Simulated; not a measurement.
# GeP+ (triplet): correlated methods under varied settings

Aim: run GeP+ (triplet) at one geometry under a spread of methods and options, and see what each costs and gives.

The runs use an electronic-structure code, Gaussian basis; the settings change from run to run.

16 further runs of the same task are left out: 5 that didn't finish, 11 set aside as unsound or not needed. Runs told in other sessions of the task aren't counted.

### 1 The geometry

The geometry is a PBE0/def2-TZVP stationary point (not a proven minimum) of the parent state, kept for this charge and spin. No spin-orbit coupling is included. The filled d shell of Ge may be among the frozen orbitals whatever the setting's name suggests.

2 atoms, charge 1, spin multiplicity 3.

Atoms are counted from 1 here; the program's logs count them from 0.

Bond lengths: Ge1–P2 2.428 Å.

### 2 HF (UHF)/cc-pVDZ

in.yaml reads:

```yaml
crystal:
  periodic: [false, false, false]
  atoms:
    - {symbol: Ge, position_ang: [0.000000, 0.000000, 0.000000]}
    - {symbol: P, position_ang: [0.000000, 0.000000, 2.427700]}
basis:
  gaussian: {orbitals: cc-pVDZ}
total_charge: 1
magnetization: {spin_polarized: true, initial_magnetization: 2}
hamiltonian: {xc: hf}
scf: {lower_state_search: full}
output: {forces: true, orbitals: {seedname: orbitals}}
```

Launch:

```sh
> dft run in.yaml --threads 1 --pin off --events-out ev --progress --plain --max-ram 2393MiB
```

Standard output:

```text
Functional definition: HF
  name "HF"
  cite "Fock, Z. Phys. 61, 126 (1930) doi:10.1007/BF01340294"
  parent pbe
  exchange = exact_x
  correlation = 0
521 factors; integrals over basis functions are off by at most 1.1e-3 eV
mean field evaluation 1: about -65735.1763 eV, gradient 9.5e0 eV
mean field evaluation 2: about -65735.2351 eV, gradient 9.5e0 eV
mean field evaluation 4: about -65736.2459 eV, gradient 1.3e0 eV
mean field evaluation 8: about -65736.2969 eV, gradient 2.9e-1 eV
mean field evaluation 16: about -65736.3014 eV, gradient 8.6e-6 eV
mean field evaluation 32: about -65736.2653 eV, gradient 3.2e-1 eV
mean field evaluation 64: about -65736.2617 eV, gradient 5.6e-1 eV
mean field evaluation 96: about -65735.8078 eV, gradient 4.3e-1 eV
mean field evaluation 128: about -65736.3014 eV, gradient 1.5e-2 eV
mean field evaluation 160: about -65719.8540 eV, gradient 1.2e1 eV
mean field evaluation 192: about -65735.8178 eV, gradient 1.5e-1 eV
mean field evaluation 224: about -65734.2108 eV, gradient 2.3e0 eV
mean field -65736.30137902 eV, -2415.7645180137 hartree, gradient 1.4e-6 eV, S^2 2.019839; 6 other end points of the search recorded, 0 dependent functions left out
the calculation of the forces begins
reference -65736.30137902 eV, -2415.7645180137 hartree; 24, 22 occupied and 21, 23 virtual orbitals, 521 factors
Total energy: -65736.30137902 eV, -2415.7645180137 hartree
Atom 0 at     0.000000     0.000000     0.000000 Å, force     0.000000     0.000000     1.097931 eV/Å
Atom 1 at     0.000000     0.000000     2.427700 Å, force    -0.000000    -0.000000    -1.097931 eV/Å
Dipole moment:     0.000000     0.000000    -0.259130 e Å
```

It took 4.1 s on 1 thread of AMD EPYC 7R43, shared host.

From the report: ⟨S²⟩ of the determinant 2.020 (pure triplet: 2.00).

### 3 NEVPT4(SD)(6,6)/STO-3G

in.yaml reads:

```yaml
crystal:
  periodic: [false, false, false]
  atoms:
    - {symbol: Ge, position_ang: [0.000000, 0.000000, 0.000000]}
    - {symbol: P, position_ang: [0.000000, 0.000000, 2.427700]}
basis:
  gaussian: {orbitals: STO-3G}
total_charge: 1
magnetization: {spin_polarized: false, initial_magnetization: 2}
correlation: {method: fic_nevpt4_sd, electrons: all, active_space: {window: {electrons: 6, orbitals: 6}}}
accuracy: high
```

The command is unchanged.

Standard output:

```text
Functional definition: HF
  name "HF"
  cite "Fock, Z. Phys. 61, 126 (1930) doi:10.1007/BF01340294"
  parent pbe
  exchange = exact_x
  correlation = 0
362 factors; integrals over basis functions are off by at most 4.9e-9 eV
mean field evaluation 1: about -64990.8299 eV, gradient 1.1e1 eV
mean field evaluation 2: about -64990.8498 eV, gradient 1.1e1 eV
mean field evaluation 4: about -64991.6405 eV, gradient 3.7e0 eV
mean field evaluation 8: about -64991.8991 eV, gradient 8.6e-2 eV
mean field evaluation 16: about -64989.3546 eV, gradient 7.3e0 eV
mean field evaluation 32: about -64989.8898 eV, gradient 1.1e-7 eV
mean field evaluation 64: about -64990.8020 eV, gradient 8.4e0 eV
mean field -64991.89848735 eV, -2388.4082163191 hartree, gradient 2.6e-8 eV, S^2 2.000000; 9 other end points of the search recorded, 0 dependent functions left out
reference -64991.89848735 eV, -2388.4082163191 hartree; 24, 22 occupied and 3, 5 virtual orbitals, 362 factors
state -64993.03366608 eV, -2388.4499333681 hartree
state -64993.03366608 eV, -2388.4499333681 hartree; corrected -64993.70389635 eV, -2388.4745638760 hartree
state -64992.66600343 eV, -2388.4364220149 hartree
state -64992.66600343 eV, -2388.4364220149 hartree; corrected -64993.68079643 eV, -2388.4737149695 hartree
state -64993.03366608 eV, -2388.4499333681 hartree; corrected -64993.70389635 eV, -2388.4745638760 hartree
2 active orbitals were swapped for others, from the solution at -64992.66593263 eV, -2388.4364194128 hartree to that at -64993.03358767 eV, -2388.4499304863 hartree; typed "places" are swapped only where nearly empty or full, and so, without "given_window_search", are "orbital_numbers", "shells" and a window whose orbitals a file names under [Active]
Total energy: -64993.70389635 eV, -2388.4745638760 hartree
```

Wall time 4.8 s (1 thread of AMD EPYC 7R43, shared host).

From the report: 200 determinants; active occupations 1.97, 1.93, 1.00, 0.98, 0.07, 0.06.

### 4 CCSDT(Q) on ROHF/def2-SVP

in.yaml reads:

```yaml
crystal:
  periodic: [false, false, false]
  atoms:
    - {symbol: Ge, position_ang: [0.000000, 0.000000, 0.000000]}
    - {symbol: P, position_ang: [0.000000, 0.000000, 2.427700]}
basis:
  gaussian: {orbitals: def2-SVP}
total_charge: 1
magnetization: {spin_polarized: false, initial_magnetization: 2}
correlation: {method: ccsdt_q, electrons: outside_noble_gas, diis_vectors: 4}
```

Same command.

Standard output:

```text
Functional definition: HF
  name "HF"
  cite "Fock, Z. Phys. 61, 126 (1930) doi:10.1007/BF01340294"
  parent pbe
  exchange = exact_x
  correlation = 0
742 factors; integrals over basis functions are off by at most 2.3e-7 eV
mean field evaluation 1: about -65725.9632 eV, gradient 1.1e1 eV
mean field evaluation 2: about -65725.9901 eV, gradient 1.1e1 eV
mean field evaluation 4: about -65726.6893 eV, gradient 3.1e0 eV
mean field evaluation 8: about -65726.7623 eV, gradient 7.5e-1 eV
mean field evaluation 16: about -65726.7699 eV, gradient 1.1e-6 eV
mean field evaluation 32: about -65718.8323 eV, gradient 1.9e-2 eV
mean field evaluation 64: about -65726.2408 eV, gradient 3.7e0 eV
mean field evaluation 96: about -65725.3987 eV, gradient 7.5e-1 eV
mean field evaluation 128: about -65718.8323 eV, gradient 6.9e-3 eV
mean field evaluation 160: about -65724.4250 eV, gradient 2.3e0 eV
mean field evaluation 192: about -65722.5816 eV, gradient 5.1e0 eV
mean field evaluation 224: about -65725.3300 eV, gradient 1.3e0 eV
mean field evaluation 256: about -65725.4168 eV, gradient 2.5e-3 eV
mean field evaluation 288: about -65723.3121 eV, gradient 1.1e0 eV
mean field evaluation 320: about -65723.3450 eV, gradient 9.4e-1 eV
mean field evaluation 352: about -65722.3299 eV, gradient 3.7e0 eV
mean field evaluation 384: about -65726.7699 eV, gradient 1.9e-3 eV
mean field evaluation 416: about -65723.5232 eV, gradient 7.1e0 eV
mean field evaluation 448: about -65724.2012 eV, gradient 4.1e-4 eV
mean field evaluation 480: about -65723.3566 eV, gradient 5.7e-4 eV
mean field evaluation 512: about -65722.7735 eV, gradient 2.4e-5 eV
mean field evaluation 544: about -65718.7831 eV, gradient 3.8e-1 eV
mean field -65726.76989527 eV, -2415.4142424463 hartree, gradient 1.1e-6 eV, S^2 2.000000; 13 other end points of the search recorded, 0 dependent functions left out
mean field evaluation 576: about -65726.8945 eV, gradient 1.6e-1 eV
mean field evaluation 608: about -65726.4210 eV, gradient 1.0e-1 eV
mean field evaluation 640: about -65725.9303 eV, gradient 6.4e-3 eV
determinant -65726.76989527 eV, -2415.4142424463 hartree, with singles and doubles -65731.18206203 eV, -2415.5763865840 hartree
determinant -65725.41681987 eV, -2415.3645178428 hartree, with singles and doubles -65730.41555065 eV, -2415.5482178105 hartree
determinant -65724.20115181 eV, -2415.3198428656 hartree, with singles and doubles -65728.43280052 eV, -2415.4753530873 hartree
determinant -65723.35664260 eV, -2415.2888077243 hartree, with singles and doubles -65727.75328955 eV, -2415.4503815197 hartree
determinant -65723.30345243 eV, -2415.2868530216 hartree, with singles and doubles -65728.04536055 eV, -2415.4611149308 hartree
determinant -65718.83227115 eV, -2415.1225401403 hartree, with singles and doubles -65724.99036569 eV, -2415.3488459407 hartree
19 core orbitals not correlated: weight in the atoms' cores, before any rotation towards them, 1.000 or more for the frozen orbitals, at most 0.000 for the correlated occupied ones
reference -65726.76989527 eV, -2415.4142424463 hartree; 5, 3 occupied and 26, 28 virtual orbitals, 742 factors
second order -3.43235598 eV of doubles, -0.07317133 eV of singles
cycle   1  -4.10656086 eV  change   -6.0e-1 eV  update   9.4e-2
cycle   2  -4.47313282 eV  change   -3.7e-1 eV  update   4.6e-2
cycle   3  -4.62729210 eV  change   -1.5e-1 eV  update   3.2e-2
cycle   4  -4.62393316 eV  change    3.4e-3 eV  update   1.4e-2
cycle   5  -4.63733731 eV  change   -1.3e-2 eV  update   7.7e-3
cycle   6  -4.63427937 eV  change    3.1e-3 eV  update   3.4e-3
cycle   7  -4.63615745 eV  change   -1.9e-3 eV  update   1.6e-3
cycle   8  -4.63722963 eV  change   -1.1e-3 eV  update   7.2e-4
cycle   9  -4.63779277 eV  change   -5.6e-4 eV  update   4.3e-4
cycle  10  -4.63820564 eV  change   -4.1e-4 eV  update   2.3e-4
cycle  11  -4.63828130 eV  change   -7.6e-5 eV  update   1.2e-4
cycle  12  -4.63829528 eV  change   -1.4e-5 eV  update   8.1e-5
cycle  13  -4.63832905 eV  change   -3.4e-5 eV  update   4.5e-5
cycle  14  -4.63833220 eV  change   -3.2e-6 eV  update   2.5e-5
cycle  15  -4.63834004 eV  change   -7.8e-6 eV  update   1.5e-5
cycle  16  -4.63834091 eV  change   -8.7e-7 eV  update   8.3e-6
cycle  17  -4.63833969 eV  change    1.2e-6 eV  update   4.8e-6
cycle  18  -4.63834141 eV  change   -1.7e-6 eV  update   3.1e-6
cycle  19  -4.63834167 eV  change   -2.6e-7 eV  update   1.8e-6
cycle  20  -4.63834298 eV  change   -1.3e-6 eV  update   1.1e-6
cycle  21  -4.63834351 eV  change   -5.3e-7 eV  update   7.2e-7
cycle  22  -4.63834367 eV  change   -1.5e-7 eV  update   4.5e-7
perturbative correction -0.01155413 eV, -0.0004246064 hartree
Total energy: -65731.41979306 eV, -2415.5851230385 hartree
```

Wall time 19 s (1 thread of AMD EPYC 7R43, shared host).

From the report: correlation -4.6499 eV; T1 0.040; largest double amplitude 0.10.

[end of part 1 of 2]
